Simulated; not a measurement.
Crystal: InPt.

```xyz
2
Lattice="1.5824 0.9136 4.3286 -1.5824 0.9136 4.3286 0.0000 -1.8272 4.3286" Properties=species:S:1:pos:R:3 pbc="T T T"
Pt    0.0000    0.0000    0.0000
In    0.0000    0.0000    6.4930
```

The cell comes from a database or a generator and needn't be the stable form of this composition.

A run of the program on this cell left the log below. Logs are shortened: lines on timing, memory, paths and dates and some standing lists are left out, and cuts for length are marked.

```text
Warning: RAYON_NUM_THREADS=1 ignored (pool sized by the plan → 1); use --threads N
The last accepted step is kept in <dir> (removed where the run ends without a failure and the disk answers)
LAPW: plane waves up to 8.471 Å⁻¹, error target 1.0e-3 eV per atom; small_component_spin mean_spin; In in spheres of 1.368 Å, 21 of its electrons in bands, Dirac shells []; Pt in spheres of 1.380 Å, 42 of its electrons in bands, Dirac shells [] (how accurate: hamiltonian.pseudopotentials.lapw.basis_error, Limitations)
Engine: dft, x86_64-unknown-linux-gnu
Pseudopotentials: kind: all_electron
Pseudopotential: Pt, LAPW, valence charge 42, lapw/all_electron/scalar/gaussian/Pt, Koelling and Harmon's equation, gaussian nucleus
Pseudopotential: In, LAPW, valence charge 21, lapw/all_electron/scalar/gaussian/In, Koelling and Harmon's equation, gaussian nucleus
Functional definition: PBE
  parameter kappa = 0.804
  parameter beta = 0.06672455060314922
  exchange = pbe_x(kappa = kappa, mu = beta*pi^2/3)
  correlation = pbe_c(beta = beta)
Crystal: 2 atoms, lattice volume = 37.549 Å³
Basis set: ecut = 273.4007021210945 eV, 395 PW (Γ), FFT grids on a1−a3, a2−a3, a3, exchange–correlation at level 2
Bands: 38, of which v1, the nominal top of the filled ones, is band 32 counted from 1 (31 counted from 0)
Symmetry: 12 space group operations
Space group: R-3m (ITA 166), of the structure as read, at distance tolerance 3.3e-5 Å
k-points: 44 of 343
Non-local potential: Pt, projectors of the file, none
Non-local potential: In, projectors of the file, none
Initial density: superposition of atomic densities (chi_scale 0.1, normalization cell, long waves kept (reshape's long-wave potential 0.00 eV rms))
Initial wavefunctions: plane waves of lowest kinetic energy (no species holds an atomic orbital)
Functional: x = pbe(κ = 0.804, μ = 0.2195149727645171), c = pbe(β = 0.06672455060314922)
iter 1 solved again at ethr=2.54e-4 eV; its pass at ethr=1.00e-1 eV (dr2=1.60e-1 eV) is discarded
SCF iter   1: F=—  HF=-661004.068234 eV  |F-HF|=—  |Δ(HF+E_count)|=         —  Δρ=2.48e-2  dr2=1.60e-1  ethr=2.54e-4  ⟨swp⟩=2.6  Hψ=10735  notcnv=0
preconditioner: auto → Kerker (q_TF=auto, 2.974 Å⁻¹)  [metal: Δε(μ)=0.100 eV  Ē_g=15.636 eV  σ=0.050 eV  W_gap=0.45  n_scr=16 (ndim 8)  ℏωp=29.1 eV  f_vac=0.000  D(μ)=1.05/eV (n_scr^D=2)]
[... 40 lines left out ...]
SCF iter   2: F=-661003.803632 eV  HF=-661003.803632 eV  |F-HF|=4.77e-9  |Δ(HF+E_count)|=   3.59e-8  Δρ=1.51e-6  dr2=2.34e-9  ethr=9.74e-12  ⟨swp⟩=2.2  Hψ=4826  notcnv=0
SCF 4 converged in 2 iterations: F = -661003.803632 eV  dr2 = 2.34e-9
relax step   4: F+E_penalty+E_count = -661003.80363165 eV  Δ(F+E_penalty+E_count) = +7.647e-7 eV  max|allowed force component| = 1.643e-30 eV/Å  Δτ_max = 0.0000 Å  P = -0.008 GPa  Ω = 37.482 Å³  stress off target by 2.40e-2 GPa  SCF on the basis re-selected at this cell (its energy is not comparable with the rows above)  (2 SCF iters)
basis re-selected at this cell: Δ(F+E_penalty+E_count) = +7.647e-7 eV, ΔP = -0.000 GPa vs the last step (what re-selecting the basis moved, after the strain that the cell walked since its last selection, with what the two solves' SCF thresholds leave and, on support functions, any second-order correction that the steps lacked; it is no measure of the basis error at this ecutwfc). This SCF's stress stands 2.40e-2 GPa from its target on what of the cell is left free (relax.cell.stress_tol is 5.00e-2 GPa) and its largest allowed force component is 1.64e-30 eV/Å (relax.f_tol is 1.00e-2 eV/Å): within both
SCF converged after 2 iterations
Free energy (F): -661003.803632 eV
Harris-Foulkes:  -661003.803632 eV  (|F-HF|=4.77e-9)
Internal energy: -661003.796631 eV  (E = F + TS)
E sigma→0 (E₀):  -661003.800131 eV
Entropy (-TS):   -0.007000 eV (-3.500 meV/atom)
Fermi energy:    21.198640 eV
--- Per-component energies (eV) ---
  E_band       = -4002.448169
  E_kinetic    = 736873.729883
  E_xc         = -14048.484085
  E_electrostatic = -1383829.042429  (all electrons and nuclei)
  E_smearing   = -0.007000  (= −TS)
  E_closure    = 0.000000  (closes the sum)
  E_atoms      = -660994.643993  (free atoms, spherical and without spin; not in F)
  Σ components = -661003.803632   (vs F -661003.803632, Δ=0.00e0)
  Basis errors (estimates in eV, not in F): energy 3.2e-4 per atom: plane waves 2.8e-4 (1.5e-4 summed), levels above the bands 9.1e-93, relativity 6.3e-8, radial functions 4.0e-5, core shells 2.7e-7; eigenvalues (radial functions only) 1.6e-6; not estimated: angular momenta, meshes, grids; target (lapw.basis_error) 1.0e-3; muffin-tin radii In 1.367 Å, Pt 1.379 Å
--- Forces (eV/Å), atoms counted from 1 ---
  atom   1  Pt     0.00000000     0.00000000     0.00000000
  atom   2  In     0.00000000     0.00000000    -0.00000000
  max |Σ_I F_I| component: 1.97e-30 eV/Å
--- Stress (GPa, compression-positive) ---
        0.000362      -0.000000       0.000000
       -0.000000       0.000362       0.000000
        0.000000       0.000000      -0.023953
  P = ⅓ Tr σ = -0.0077 GPa (-0.077 kbar)
--- Relaxed structure (3 steps of the walk, 2 accepted, 1 SCFs on fresh bases) ---
  F+E_penalty+E_count = -661003.80363165 eV   max|allowed force component| = 1.643e-30 eV/Å   (the final SCF, on the basis selected at the relaxed cell)
  cell:  # Å, volume = 37.4820 Å³
    - [1.582045606935218, 0.9133944570176673, 4.323085046004715]
    - [-1.582045606935218, 0.9133944570176673, 4.323085046004715]
    - [1.0883422310190656e-34, -1.8267889140852709, 4.323085045994165]
  atoms:
    - { symbol: Pt, position: [-2.5900969169937524e-37, 3.7487631475912965e-37, 5.793331152829195e-38] }
    - { symbol: In, position: [0.5, 0.5, 0.5000000000000001] }
```

Problem. Write the input and the command behind it.

Solution. Relaxation of cell and atoms with PBE, no spin polarisation. The files as run (others can give the same):

input.yaml
```yaml
crystal:
  lattice:
    - [1.5824430615, 0.9136239275, 4.3286344515]
    - [-1.5824430615, 0.9136239275, 4.3286344515]
    - [0.0, -1.8272478551, 4.3286344515]
  atoms:
    - { symbol: Pt, position: [0.0, 0.0, 0.0] }
    - { symbol: In, position: [0.5, 0.5, 0.5] }
kpoints:
  mp_grid: { grid: [7, 7, 7] }
scf:
  occupations: { method: fermi_dirac, width: 0.05 }
hamiltonian:
  xc: pbe
  pseudopotentials: { kind: all_electron, lapw: { basis_error: 0.001 } }
output:
  forces: true
  stress: true
relax:
  f_tol: 0.01
  max_steps: 60
  cell: {}
```

Potentials or basis: all-electron LAPW, scalar-relativistic.
Launch:
```bash
$ dft run input.yaml --threads 1 --pin off --max-ram 3072MiB --backend cpu --events-out ev --progress --plain --runs-dir out
```

Caveat: the k mesh is thin for a metal, which can move the energy by tens of meV per atom.

The PBE cell relaxation behind this (2 atoms in its input) took 12 s on one thread of AMD EPYC 9R45 (Zen 5), with a peak memory of 0.43 GiB. The host was shared with other jobs. The program was a development build.
